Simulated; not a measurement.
# ZnAg: what the functional changes, part 2 of 2

Aim: hold the geometry of ZnAg and change the functional (LDA, PBEsol, r²SCAN), with LAPW and PAW, to see how pressure and electronic structure move. Some runs scale the volume too.

Several functionals; a database cell (COD). The steps go on from the part before.

**6. PBEsol, LAPW**

File input.yaml:

```yaml
crystal:
  lattice:
    - [3.156, 0.0, 0.0]
    - [0.0, 3.156, 0.0]
    - [0.0, 0.0, 3.156]
  atoms:
    - { symbol: Zn, position: [0.5, 0.5, 0.5] }
    - { symbol: Ag, position: [0.0, 0.0, 0.0] }
kpoints:
  mp_grid: { grid: [12, 12, 12] }
  band_path:
    path:
      - [0.0, 0.0, 0.0]
      - [0.0, 0.5, 0.0]
      - [0.5, 0.5, 0.0]
      - [0.0, 0.0, 0.0]
      - [0.5, 0.5, 0.5]
      - [0.0, 0.5, 0.0]
      - [0.5, 0.5, 0.5]
      - [0.5, 0.5, 0.0]
    npoints: 5
scf:
  occupations: { method: fermi_dirac, width: 0.03 }
hamiltonian:
  xc: pbesol
  pseudopotentials: { kind: all_electron, lapw: { basis_error: 0.00025 } }
output:
  forces: true
  stress: true
  eigenvalues: true
```

The run is started by

```sh
> dft run input.yaml --threads 1 --pin off --max-ram 2048MiB --backend cpu --events-out ev --progress --plain --runs-dir out
```

Output, cut to the lines that bear on the results:

```text
LAPW: plane waves up to 8.900 Å⁻¹, error target 2.5e-4 eV per atom; small_component_spin mean_spin; Zn in spheres of 1.343 Å, 20 of its electrons in bands, Dirac shells []; Ag in spheres of 1.390 Å, 29 of its electrons in bands, Dirac shells []
[...]
Pseudopotentials: kind: all_electron
Pseudopotential: Zn, LAPW, valence charge 20, Koelling and Harmon's equation, gaussian nucleus
Pseudopotential: Ag, LAPW, valence charge 29, Koelling and Harmon's equation, gaussian nucleus
Functional definition: PBEsol
[...]
Crystal: 2 atoms, lattice volume = 31.435 Å³
Basis set: ecut = 301.8078457412204 eV, 365 PW (Γ), exchange–correlation at level 2
Bands: 30, of which v1, the nominal top of the filled ones, is band 25 counted from 1 (24 counted from 0)
Symmetry: 48 space group operations
Space group: Pm-3m (ITA 221), of the structure as read, at distance tolerance 3.2e-5 Å
k-points: 84 of 1728
[...]
the basis was enlarged: its passes take 277.9 KiB over the memory plan, 1 of 1 planned eigensolver slots
[...]
SCF iter   9: F=-193423.041146 eV  HF=-193423.041146 eV  |F-HF|=2.59e-9  |Δ(HF+E_count)|=   4.44e-8  Δρ=3.44e-6  dr2=2.78e-9  ethr=2.17e-10  ⟨swp⟩=2.0  Hψ=7144  notcnv=0
[...]
NSCF: frozen V_eff on 36 k-points
SCF converged after 9 iterations
Free energy (F): -193423.041146 eV
[...]
E sigma→0 (E₀):  -193423.040565 eV
Entropy (-TS):   -0.001163 eV (-0.582 meV/atom)
Fermi energy:    16.961612 eV
[...]
--- Forces (eV/Å), atoms counted from 1 ---
  atom   1  Zn    -0.00000000     0.00000000    -0.00000000
  atom   2  Ag    -0.00000000     0.00000000     0.00000000
[...]
--- Stress (GPa, compression-positive) ---
       -3.739879       0.000000       0.000000
        0.000000      -3.739879      -0.000000
        0.000000      -0.000000      -3.739879
  P = ⅓ Tr σ = -3.7399 GPa (-37.399 kbar)
--- Band table (eV; the first three rows and the last of 84) ---
[...]
```

It took 31 s on 1 thread of AMD EPYC 7R43 (Zen 3), shared host; peak memory 0.55 GiB.

Read from it: pressure -3.74 GPa; no gap.

**7. PBEsol, PAW**

Edit input.yaml of step 6 so:

```diff
@@ -25,3 +25,3 @@
   xc: pbesol
-  pseudopotentials: { kind: all_electron, lapw: { basis_error: 0.00025 } }
+  pseudopotentials: { kind: paw }
 output:
@@ -30 +30,2 @@
   eigenvalues: true
+  efg: { contact_densities: true }
```

The run is started by

```sh
> dft run input.yaml --threads 1 --pin off --max-ram 2048MiB --backend cpu --events-out ev --progress --plain --runs-dir out
```

Output, cut to the lines that bear on the results:

```text
Ag: output.efg is read without spin–orbit coupling, which moves field gradients at and beside such atoms by some per cent and up to a factor of two; PAW files take it under magnetization.noncollinear and magnetization.spin_orbit
[...]
Pseudopotentials: kind: paw
Pseudopotential: Zn, paw, valence charge 12, recommended cutoff 420 eV (normal)
Pseudopotential: Ag, paw, valence charge 19, recommended cutoff 420 eV (normal)
Functional definition: PBEsol
[...]
Crystal: 2 atoms, lattice volume = 31.435 Å³
Basis set: ecut = 420 eV, 619 PW (Γ), exchange–correlation on 48×48×48 points (8 copies of the dense FFT grid, shifted against one another)
Bands: 20, of which v1, the nominal top of the filled ones, is band 16 counted from 1 (15 counted from 0)
Symmetry: 48 space group operations
Space group: Pm-3m (ITA 221), of the structure as read, at distance tolerance 3.2e-5 Å
k-points: 84 of 1728
[...]
  atom   1  Zn     0.00000000    -0.00000000    -0.00000000
  atom   2  Ag    -0.00000000     0.00000000     0.00000000
[...]
--- Stress (GPa, compression-positive) ---
       -3.741980      -0.000000       0.000000
        0.000000      -3.741980       0.000000
        0.000000       0.000000      -3.741980
  P = ⅓ Tr σ = -3.7420 GPa (-37.420 kbar)
--- PAW observables at the nuclei: V_zz in 10²¹ V/m², potentials from the cell's mean, atoms counted from 1 ---
  atom   1  Zn V_zz =    -0.000000   η = 0.0000   by run symmetry: forbidden
            electrostatic potential = -3949.699572 V   contact ρ = 166274.663950 e/Å³
  atom   2  Ag V_zz =    +0.000000   η = 0.0000   by run symmetry: forbidden
            electrostatic potential = -7480.595747 V   contact ρ = 947007.527023 e/Å³
--- Band table (eV; the first three rows and the last of 84) ---
  k-point 0: bands = ["-77.6813", "-41.1587", "-41.1587", "-41.1587", "5.3669", "6.9870", "6.9870", "7.5843", "7.5843", "7.5843", "9.4326", "9.4326", "10.5781", "10.5781", "10.5781", "20.1528", "20.1528", "20.1528", "25.1242", "25.8956"]
[...]
```

Wall time 5.4 s (1 thread of AMD EPYC 7R43 (Zen 3), shared host); peak memory 0.44 GiB.

Result: pressure -3.74 GPa; no gap.

**8. r²SCAN, LAPW**

Edit input.yaml of step 7 so:

```diff
@@ -24,4 +24,4 @@
 hamiltonian:
-  xc: pbesol
-  pseudopotentials: { kind: paw }
+  xc: r2scan
+  pseudopotentials: { kind: all_electron, lapw: { basis_error: 0.00025 } }
 output:
@@ -30,2 +30 @@
   eigenvalues: true
-  efg: { contact_densities: true }
```

The run is started by

```sh
> dft run input.yaml --threads 1 --pin off --max-ram 2048MiB --backend cpu --events-out ev --progress --plain --runs-dir out
```

Output, cut to the lines that bear on the results:

```text
LAPW: plane waves up to 8.900 Å⁻¹, error target 2.5e-4 eV per atom; small_component_spin mean_spin; Zn in spheres of 1.343 Å, 20 of its electrons in bands, Dirac shells []; Ag in spheres of 1.390 Å, 29 of its electrons in bands, Dirac shells []
[...]
Pseudopotentials: kind: all_electron
Pseudopotential: Zn, LAPW, valence charge 20, Koelling and Harmon's equation, gaussian nucleus
Pseudopotential: Ag, LAPW, valence charge 29, Koelling and Harmon's equation, gaussian nucleus
Functional definition: r2SCAN
[...]
Crystal: 2 atoms, lattice volume = 31.435 Å³
Basis set: ecut = 301.7869582829648 eV, 365 PW (Γ), exchange–correlation at level 3
Bands: 30, of which v1, the nominal top of the filled ones, is band 25 counted from 1 (24 counted from 0)
Symmetry: 48 space group operations
Space group: Pm-3m (ITA 221), of the structure as read, at distance tolerance 3.2e-5 Å
k-points: 84 of 1728
[...]
the basis was enlarged: its passes take 3.3 MiB over the memory plan, 1 of 1 planned eigensolver slots
[...]
SCF iter   9: F=-193558.232369 eV  HF=-193558.232369 eV  |F-HF|=1.85e-8  |Δ(HF+E_count)|=   4.73e-7  Δρ=6.59e-6  dr2=2.77e-8  dr2_τ=5.67e-10  ethr=4.45e-10  ⟨swp⟩=3.0  Hψ=7950  notcnv=0
[...]
NSCF: frozen V_eff on 36 k-points
SCF converged after 9 iterations
Free energy (F): -193558.232369 eV
[...]
E sigma→0 (E₀):  -193558.231830 eV
Entropy (-TS):   -0.001078 eV (-0.539 meV/atom)
Fermi energy:    17.042330 eV
[...]
--- Forces (eV/Å), atoms counted from 1 ---
  atom   1  Zn    -0.00000000    -0.00000000     0.00000000
  atom   2  Ag    -0.00000000    -0.00000000     0.00000000
[...]
--- Stress (GPa, compression-positive) ---
       -1.338908      -0.000000       0.000000
       -0.000000      -1.338908      -0.000000
        0.000000      -0.000000      -1.338908
  P = ⅓ Tr σ = -1.3389 GPa (-13.389 kbar)
--- Band table (eV; the first three rows and the last of 84) ---
[...]
```

It took 35 s on 1 thread of AMD EPYC 7R43 (Zen 3), shared host; peak memory 0.66 GiB.

In short: pressure -1.34 GPa; no gap.

**9. r²SCAN, PAW**

Edit input.yaml of step 8 so:

```diff
@@ -25,3 +25,3 @@
   xc: r2scan
-  pseudopotentials: { kind: all_electron, lapw: { basis_error: 0.00025 } }
+  pseudopotentials: { kind: paw }
 output:
@@ -30 +30,2 @@
   eigenvalues: true
+  efg: { contact_densities: true }
```

The run is started by

```sh
> dft run input.yaml --threads 1 --pin off --max-ram 2048MiB --backend cpu --events-out ev --progress --plain --runs-dir out
```

Output, cut to the lines that bear on the results:

```text
Ag: output.efg is read without spin–orbit coupling, which moves field gradients at and beside such atoms by some per cent and up to a factor of two; PAW files take it under magnetization.noncollinear and magnetization.spin_orbit
[...]
Pseudopotentials: kind: paw
Pseudopotential: Zn, paw, valence charge 12, recommended cutoff 500 eV (meta_gga)
Pseudopotential: Ag, paw, valence charge 19, recommended cutoff 500 eV (meta_gga)
Functional definition: r2SCAN
[...]
Crystal: 2 atoms, lattice volume = 31.435 Å³
Basis set: ecut = 500 eV, 799 PW (Γ), exchange–correlation on 96×96×96 points (64 copies of the dense FFT grid, shifted against one another)
Bands: 20, of which v1, the nominal top of the filled ones, is band 16 counted from 1 (15 counted from 0)
Symmetry: 48 space group operations
Space group: Pm-3m (ITA 221), of the structure as read, at distance tolerance 3.2e-5 Å
k-points: 84 of 1728
[...]
  atom   1  Zn     0.00000000    -0.00000000    -0.00000000
  atom   2  Ag     0.00000000     0.00000000     0.00000000
[...]
--- Stress (GPa, compression-positive) ---
       -1.394190       0.000000       0.000000
        0.000000      -1.394190       0.000000
        0.000000       0.000000      -1.394190
  P = ⅓ Tr σ = -1.3942 GPa (-13.942 kbar)
--- PAW observables at the nuclei: V_zz in 10²¹ V/m², potentials from the cell's mean, atoms counted from 1 ---
  atom   1  Zn V_zz =    +0.000000   η = 0.0000   by run symmetry: forbidden
            electrostatic potential = -3950.536581 V   contact ρ = 166457.728003 e/Å³
  atom   2  Ag V_zz =    -0.000000   η = 0.0000   by run symmetry: forbidden
            electrostatic potential = -7480.691550 V   contact ρ = 947791.745607 e/Å³
--- Band table (eV; the first three rows and the last of 84) ---
  k-point 0: bands = ["-80.3823", "-42.9672", "-42.9672", "-42.9672", "5.1278", "6.6645", "6.6645", "7.2840", "7.2840", "7.2840", "9.1709", "9.1709", "10.3416", "10.3416", "10.3416", "20.5993", "20.5993", "20.5993", "25.9514", "26.2517"]
[...]
```

It took 9.7 s on 1 thread of AMD EPYC 7R43 (Zen 3), shared host; peak memory 0.5 GiB.

This run gives: pressure -1.39 GPa; no gap.

**10. Comparison**

```
                     run  pressure (GPa)  SCF cycles, by the record's count
               LDA, LAPW           -8.07                                  9
                LDA, PAW           -8.07                                  7
LDA, LAPW, volume × 0.96           -4.11                                  9
 LDA, PAW, volume × 0.96           -4.11                                  7
            PBEsol, LAPW           -3.74                                  9
             PBEsol, PAW           -3.74                                  7
            r²SCAN, LAPW           -1.34                                  9
             r²SCAN, PAW           -1.39                                  7
```

**11. Outcome**

This closing draws on all 2 parts.

| quantity | value |
| --- | --- |
| pressure, LDA (LAPW) | -8.07 GPa |
| pressure, PBEsol (LAPW) | -3.74 GPa |
| pressure, r²SCAN (LAPW) | -1.34 GPa |
| pressure, LDA, LAPW, volume × 0.96 | -4.11 GPa |

In words: At the same cell the pressure rises in the order LDA (-8.1 GPa) < PBEsol (-3.7 GPa) < r²SCAN (-1.3 GPa) (LAPW): the lower it is, the smaller the cell that the functional wants. Over the pairs set side by side here (LDA, LDA, PBEsol, r²SCAN), PAW stays within 0.06 GPa of LAPW.
